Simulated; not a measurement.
# C₈H₁₆FNOSiTi: one molecule under many settings

How do the results and run time of C₈H₁₆FNOSiTi respond when the settings are drawn wide?

Program: an electronic-structure code, Gaussian basis. Level of theory: the settings change from run to run. These are calculated values, not measurements.

## Step 1: The molecule

An earlier PBE0-D4 in a triple-zeta def2 set relaxation fixed the geometry.

SMILES `C[O][Ti]1234([F])([N](C)C)[C@@H]5[C@H]1[C@H]2[C@@]3([SiH3])[C@@H]54`, 29 atoms, charge 0, spin multiplicity 1.

Atoms are counted from 1 here; the program's logs count them from 0.

Bond lengths: C1–O2 1.400 Å, C1–H14 1.097 Å, C1–H15 1.096 Å, C1–H16 1.095 Å, O2–Ti3 1.816 Å, Ti3–F4 1.792 Å, Ti3–N5 1.888 Å, Ti3–C8 2.428 Å, Ti3–C9 2.392 Å, Ti3–C10 2.369 Å, Ti3–C11 2.388 Å, Ti3–C13 2.420 Å, N5–C6 1.438 Å, N5–C7 1.442 Å, C6–H17 1.101 Å, C6–H18 1.092 Å, C6–H19 1.099 Å, C7–H20 1.100 Å and more. Angles: O2–C1–H14 111.5°, O2–C1–H15 110.8°, O2–C1–H16 109.4°, H14–C1–H15 108.0°, H14–C1–H16 108.8°, H15–C1–H16 108.3°, C1–O2–Ti3 127.2°, O2–Ti3–F4 108.8°, O2–Ti3–N5 100.2°, O2–Ti3–C8 85.3°, O2–Ti3–C9 87.9°, O2–Ti3–C10 120.0°, O2–Ti3–C11 141.6°, O2–Ti3–C13 114.3°, F4–Ti3–N5 100.9°, F4–Ti3–C8 112.6°, F4–Ti3–C9 143.1°, F4–Ti3–C10 127.3° and more.

## Step 2: wB97M-V/aug-pcseg-2

This run has charge -1, multiplicity 2.

Contents of in.yaml:

```yaml
crystal:
  periodic: [false, false, false]
  atoms:
    - {symbol: C, position_ang: [-3.269262, -0.900307, 0.053430]}
    - {symbol: O, position_ang: [-1.939946, -1.325428, 0.168655]}
    - {symbol: Ti, position_ang: [-0.454113, -0.447134, -0.397146]}
    - {symbol: F, position_ang: [-0.683147, 0.032107, -2.108494]}
    - {symbol: N, position_ang: [-0.694947, 1.210432, 0.473625]}
    - {symbol: C, position_ang: [-1.007641, 1.324089, 1.873112]}
    - {symbol: C, position_ang: [-0.183609, 2.433672, -0.092371]}
    - {symbol: C, position_ang: [0.656691, -2.593987, -0.168163]}
    - {symbol: C, position_ang: [0.825567, -1.872442, 1.035356]}
    - {symbol: C, position_ang: [1.597864, -0.732299, 0.751559]}
    - {symbol: C, position_ang: [1.905530, -0.723286, -0.636860]}
    - {symbol: Si, position_ang: [2.933052, 0.542561, -1.524900]}
    - {symbol: C, position_ang: [1.317041, -1.894583, -1.187402]}
    - {symbol: H, position_ang: [-3.372363, 0.165726, 0.291947]}
    - {symbol: H, position_ang: [-3.641720, -1.057311, -0.964989]}
    - {symbol: H, position_ang: [-3.895847, -1.477260, 0.741718]}
    - {symbol: H, position_ang: [-0.116521, 1.556472, 2.477073]}
    - {symbol: H, position_ang: [-1.437954, 0.393448, 2.248694]}
    - {symbol: H, position_ang: [-1.734997, 2.129273, 2.045963]}
    - {symbol: H, position_ang: [0.750639, 2.753841, 0.393074]}
    - {symbol: H, position_ang: [-0.912502, 3.246857, 0.027834]}
    - {symbol: H, position_ang: [0.007934, 2.315317, -1.160683]}
    - {symbol: H, position_ang: [0.064681, -3.488883, -0.287937]}
    - {symbol: H, position_ang: [0.396734, -2.131748, 1.992179]}
    - {symbol: H, position_ang: [1.893273, 0.025834, 1.462732]}
    - {symbol: H, position_ang: [2.279881, 0.982525, -2.784228]}
    - {symbol: H, position_ang: [4.269800, -0.017643, -1.860520]}
    - {symbol: H, position_ang: [3.123146, 1.714192, -0.629309]}
    - {symbol: H, position_ang: [1.322745, -2.164014, -2.233968]}
basis:
  gaussian: {orbitals: aug-pcseg-2}
total_charge: -1
magnetization: {spin_polarized: true, initial_magnetization: 1}
hamiltonian: {xc: {name: wB97M-V}}
```

Run with:

```bash
dft run in.yaml --threads 11 --pin off --events-out ev --progress --plain --max-ram 110592MiB --backend cuda --devices 0, --max-vram 75GiB
```

What it wrote (excerpt; [...] marks lines left out):

```text
Functional definition: wB97M-V
  name "wB97M-V"
  cite "Mardirossian & Head-Gordon, J. Chem. Phys. 144, 214110 (2016) doi:10.1063/1.4952647"
  cite "Becke, J. Chem. Phys. 107, 8554 (1997) doi:10.1063/1.475007"
  cite "Vydrov & Van Voorhis, J. Chem. Phys. 133, 244103 (2010) doi:10.1063/1.3521275"
  # Of w^i u^j: cxij and so on, Table III.
[...]
  gx(w, u) = 1 - cx + cx01*u + cx10*w
  gss(w, u) = css00 + css04*u^4 + css10*w + css20*w^2 + css43*w^4*u^3
  gos(w, u) = cos00 + cos10*w + (cos20 + cos21*u)*w^2 + (cos60 + cos61*u)*w^6
[...]
      + integral(e_c_pw_mod_opposite_spin*gos(b97_w_opposite, b97_u_opposite)) + vv10(b, c)
4042 factors; their error is unknown
1509 factors; integrals over basis functions are off by at most 2.3e-5 eV
[...]
mean field -45806.34954555 eV, -1683.3522971399 hartree, gradient 2.2e-5 eV, S^2 0.753475; 4 other end points of the search recorded, 2 dependent functions left out
reference -45806.34969882 eV, -1683.3523027727 hartree; 63, 62 occupied and 940, 941 virtual orbitals, 4042 factors
Total energy: -45806.34969882 eV, -1683.3523027727 hartree
```

It took 41 s on 1 × H100 with 11 threads of AMD EPYC 7R13, shared host; peak host memory 2.8 GiB.

⟨S²⟩ 0.753.

## Step 3: wB97M-V/def2-TZVP

Options: high accuracy, the search for lower states set to off.

Edit in.yaml of step 2 so:

```diff
@@ -33,5 +33,6 @@
 basis:
-  gaussian: {orbitals: aug-pcseg-2}
-total_charge: -1
-magnetization: {spin_polarized: true, initial_magnetization: 1}
+  gaussian: {orbitals: def2-TZVP}
 hamiltonian: {xc: {name: wB97M-V}}
+accuracy: high
+scf: {lower_state_search: off}
+output: {forces: true}
```

Same command.

What it wrote (excerpt; [...] marks lines left out):

```text
Functional definition: wB97M-V
  name "wB97M-V"
  cite "Mardirossian & Head-Gordon, J. Chem. Phys. 144, 214110 (2016) doi:10.1063/1.4952647"
  cite "Becke, J. Chem. Phys. 107, 8554 (1997) doi:10.1063/1.475007"
  cite "Vydrov & Van Voorhis, J. Chem. Phys. 133, 244103 (2010) doi:10.1063/1.3521275"
  # Of w^i u^j: cxij and so on, Table III.
[...]
  gx(w, u) = 1 - cx + cx01*u + cx10*w
  gss(w, u) = css00 + css04*u^4 + css10*w + css20*w^2 + css43*w^4*u^3
  gos(w, u) = cos00 + cos10*w + (cos20 + cos21*u)*w^2 + (cos60 + cos61*u)*w^6
[...]
      + integral(e_c_pw_mod_opposite_spin*gos(b97_w_opposite, b97_u_opposite)) + vv10(b, c)
[...]
9919 factors; integrals over basis functions are off by at most 2.2e-7 eV
990 factors; integrals over basis functions are off by at most 2.5e-9 eV
[...]
Atom 21 at     0.007934     2.315317    -1.160683 Å, force    -0.003573     0.005669     0.031324 eV/Å
Atom 22 at     0.064681    -3.488883    -0.287937 Å, force     0.029398     0.040883     0.005793 eV/Å
Atom 23 at     0.396734    -2.131748     1.992179 Å, force     0.021866     0.008807    -0.037483 eV/Å
Atom 24 at     1.893273     0.025834     1.462732 Å, force    -0.012701    -0.015799    -0.020283 eV/Å
Atom 25 at     2.279881     0.982525    -2.784228 Å, force     0.054742    -0.050380     0.131479 eV/Å
Atom 26 at     4.269800    -0.017643    -1.860520 Å, force    -0.146060     0.061431     0.037676 eV/Å
Atom 27 at     3.123146     1.714192    -0.629309 Å, force    -0.029129    -0.115422    -0.074869 eV/Å
Atom 28 at     1.322745    -2.164014    -2.233968 Å, force     0.000529     0.008927     0.038976 eV/Å
Dipole moment:    -0.055192     0.059998     0.435670 e Å
Checks for a lower state left out: stability, starts, cluster_reference, orbital_swaps, neighbouring_geometries, increment
```

Run time: 14 s. Hardware: 1 × H100 with 11 threads of AMD EPYC 7R13, shared host; peak host memory 2.9 GiB.

Largest force 0.414 eV/Å, dipole 2.13 D.

## Step 4: PBE0-DH/def2-mTZVPP

Edit in.yaml of step 3 so:

```diff
@@ -33,6 +33,4 @@
 basis:
-  gaussian: {orbitals: def2-TZVP}
-hamiltonian: {xc: {name: wB97M-V}}
-accuracy: high
-scf: {lower_state_search: off}
+  gaussian: {orbitals: def2-mTZVPP}
+hamiltonian: {xc: {name: PBE0-DH}}
 output: {forces: true}
```

The command is unchanged.

What it wrote (excerpt; [...] marks lines left out):

```text
Functional definition: PBE0-DH
  name "PBE0-DH"
  cite "Brémond & Adamo, J. Chem. Phys. 135, 024106 (2011) doi:10.1063/1.3604569"
  cite "Perdew, Burke & Ernzerhof, Phys. Rev. Lett. 77, 3865 (1996) doi:10.1103/PhysRevLett.77.3865"
[...]
3405 factors; integrals over basis functions are off by at most 1.2e-3 eV
[...]
mean field -45775.04987874 eV, -1682.2020556005 hartree, gradient 8.0e-6 eV, S^2 0.000000; 0 other end points of the search recorded, 0 dependent functions left out
21 core orbitals not correlated: weight in the atoms' cores, before any rotation towards them, 1.000 or more for the frozen orbitals, at most 0.000 for the correlated occupied ones
reference -45775.04991077 eV, -1682.2020567776 hartree; 41, 41 occupied and 302, 302 virtual orbitals, 3405 factors
second order -77.85090696 eV of doubles, -0.00000000 eV of singles
[...]
Atom 19 at     0.750639     2.753841     0.393074 Å, force    -0.107748    -0.054697    -0.041190 eV/Å
Atom 20 at    -0.912502     3.246857     0.027834 Å, force     0.062843    -0.102968    -0.008911 eV/Å
Atom 21 at     0.007934     2.315317    -1.160683 Å, force    -0.030223    -0.011782     0.097537 eV/Å
Atom 22 at     0.064681    -3.488883    -0.287937 Å, force     0.058419     0.086218     0.013099 eV/Å
Atom 23 at     0.396734    -2.131748     1.992179 Å, force     0.043234     0.019775    -0.091094 eV/Å
Atom 24 at     1.893273     0.025834     1.462732 Å, force    -0.035302    -0.070335    -0.065807 eV/Å
Atom 25 at     2.279881     0.982525    -2.784228 Å, force     0.055588    -0.036664     0.105604 eV/Å
Atom 26 at     4.269800    -0.017643    -1.860520 Å, force    -0.110335     0.049290     0.028586 eV/Å
Atom 27 at     3.123146     1.714192    -0.629309 Å, force    -0.015464    -0.094604    -0.071238 eV/Å
Atom 28 at     1.322745    -2.164014    -2.233968 Å, force    -0.004551     0.024449     0.098298 eV/Å
Dipole moment:    -0.070077     0.119534     0.454683 e Å
```

It took 4.2 s on 1 × H100 with 11 threads of AMD EPYC 7R13, shared host; peak host memory 3 GiB.

Largest force 0.198 eV/Å, dipole 2.28 D.

## Step 5: CCSD/def2-SVPD

Set apart from the defaults: density fitting with def2-universal-jkfit, finite nuclei, the search for lower states set to light.

Edit in.yaml of step 4 so:

```diff
@@ -33,4 +33,5 @@
 basis:
-  gaussian: {orbitals: def2-mTZVPP}
-hamiltonian: {xc: {name: PBE0-DH}}
-output: {forces: true}
+  gaussian: {orbitals: def2-SVPD, fitting: {mean_field: def2-universal-jkfit}, nuclear_model: gaussian}
+hamiltonian: {xc: {name: HF}}
+correlation: {method: ccsd}
+scf: {lower_state_search: light}
```

Same command.

What it wrote (excerpt; [...] marks lines left out):

```text
Functional definition: HF
  name "HF"
  cite "Fock, Z. Phys. 61, 126 (1930) doi:10.1007/BF01340294"
  parent pbe
[...]
1511 factors; integrals over basis functions are off by at most 3.2e-1 eV
[...]
mean field -45657.52415519 eV, -1677.8830649220 hartree, gradient 1.2e-6 eV, S^2 0.000000; 0 other end points of the search recorded, 0 dependent functions left out
21 core orbitals not correlated: weight in the atoms' cores, before any rotation towards them, 1.000 or more for the frozen orbitals, at most 0.000 for the correlated occupied ones
reference -45657.52415519 eV, -1677.8830649220 hartree; 41, 41 occupied and 350, 350 virtual orbitals, 1511 factors
second order -60.08236247 eV of doubles, -0.00000000 eV of singles
cycle   1  -59.31863041 eV  change    7.6e-1 eV  update   3.1e-1
[...]
cycle  14  -62.02430084 eV  change    9.9e-5 eV  update   2.4e-5
Total energy: -45719.54845604 eV, -1680.1624159364 hartree
```

It took 9 s on 1 × H100 with 11 threads of AMD EPYC 7R13, shared host.

T1 0.020.

## Step 6: LC-wPBE/aug-pcseg-2

Set apart from the defaults: charge +1, multiplicity 2, restricted open-shell orbitals, finite nuclei, the search for lower states set to light.

Edit in.yaml of step 5 so:

```diff
@@ -33,5 +33,7 @@
 basis:
-  gaussian: {orbitals: def2-SVPD, fitting: {mean_field: def2-universal-jkfit}, nuclear_model: gaussian}
-hamiltonian: {xc: {name: HF}}
-correlation: {method: ccsd}
+  gaussian: {orbitals: aug-pcseg-2, nuclear_model: gaussian}
+total_charge: 1
+magnetization: {spin_polarized: false, initial_magnetization: 1}
+hamiltonian: {xc: {name: LC-wPBE}}
 scf: {lower_state_search: light}
+output: {forces: true}
```

Launched as before.

What it wrote (excerpt; [...] marks lines left out):

```text
Functional definition: LC-wPBE
  name "LC-wPBE"
  cite "Vydrov & Scuseria, J. Chem. Phys. 125, 234109 (2006) doi:10.1063/1.2409292"
  cite "Heyd & Scuseria, J. Chem. Phys. 120, 7274 (2004) doi:10.1063/1.1668634"
  cite "Ernzerhof & Perdew, J. Chem. Phys. 109, 3313 (1998) doi:10.1063/1.476928"
  cite "Perdew, Burke & Ernzerhof, Phys. Rev. Lett. 77, 3865 (1996) doi:10.1103/PhysRevLett.77.3865"
  parent pbe
[...]
3997 factors; their error is unknown
2053 factors; integrals over basis functions are off by at most 2.7e-5 eV
[...]
mean field -45789.80688053 eV, -1682.7443654137 hartree, gradient 8.0e-5 eV, S^2 0.750000; 2 other end points of the search recorded, 2 dependent functions left out
[...]
reference -45789.80688055 eV, -1682.7443654142 hartree; 62, 61 occupied and 941, 942 virtual orbitals, 3997 factors
Total energy: -45789.80688055 eV, -1682.7443654142 hartree
[...]
Atom 19 at     0.750639     2.753841     0.393074 Å, force    -0.252002    -0.251534     0.124668 eV/Å
Atom 20 at    -0.912502     3.246857     0.027834 Å, force     0.082368    -0.175205     0.129425 eV/Å
Atom 21 at     0.007934     2.315317    -1.160683 Å, force    -0.001485    -0.040479     0.112046 eV/Å
Atom 22 at     0.064681    -3.488883    -0.287937 Å, force     0.038752    -0.022693     0.017838 eV/Å
Atom 23 at     0.396734    -2.131748     1.992179 Å, force     0.065015    -0.064810    -0.002952 eV/Å
Atom 24 at     1.893273     0.025834     1.462732 Å, force     0.158587    -0.079978     0.039124 eV/Å
Atom 25 at     2.279881     0.982525    -2.784228 Å, force    -0.070204    -0.069332     0.158266 eV/Å
Atom 26 at     4.269800    -0.017643    -1.860520 Å, force    -0.208466     0.006775     0.106053 eV/Å
Atom 27 at     3.123146     1.714192    -0.629309 Å, force    -0.123880    -0.095558     0.024839 eV/Å
Atom 28 at     1.322745    -2.164014    -2.233968 Å, force     0.026759    -0.014952     0.009474 eV/Å
Dipole moment:    -0.405682     0.734426     0.888425 e Å
```

It took 19 s on 1 × H100 with 11 threads of AMD EPYC 7R13, shared host; peak host memory 3.5 GiB.

Largest force 5.625 eV/Å.

(Continued in part 2 of 2.)
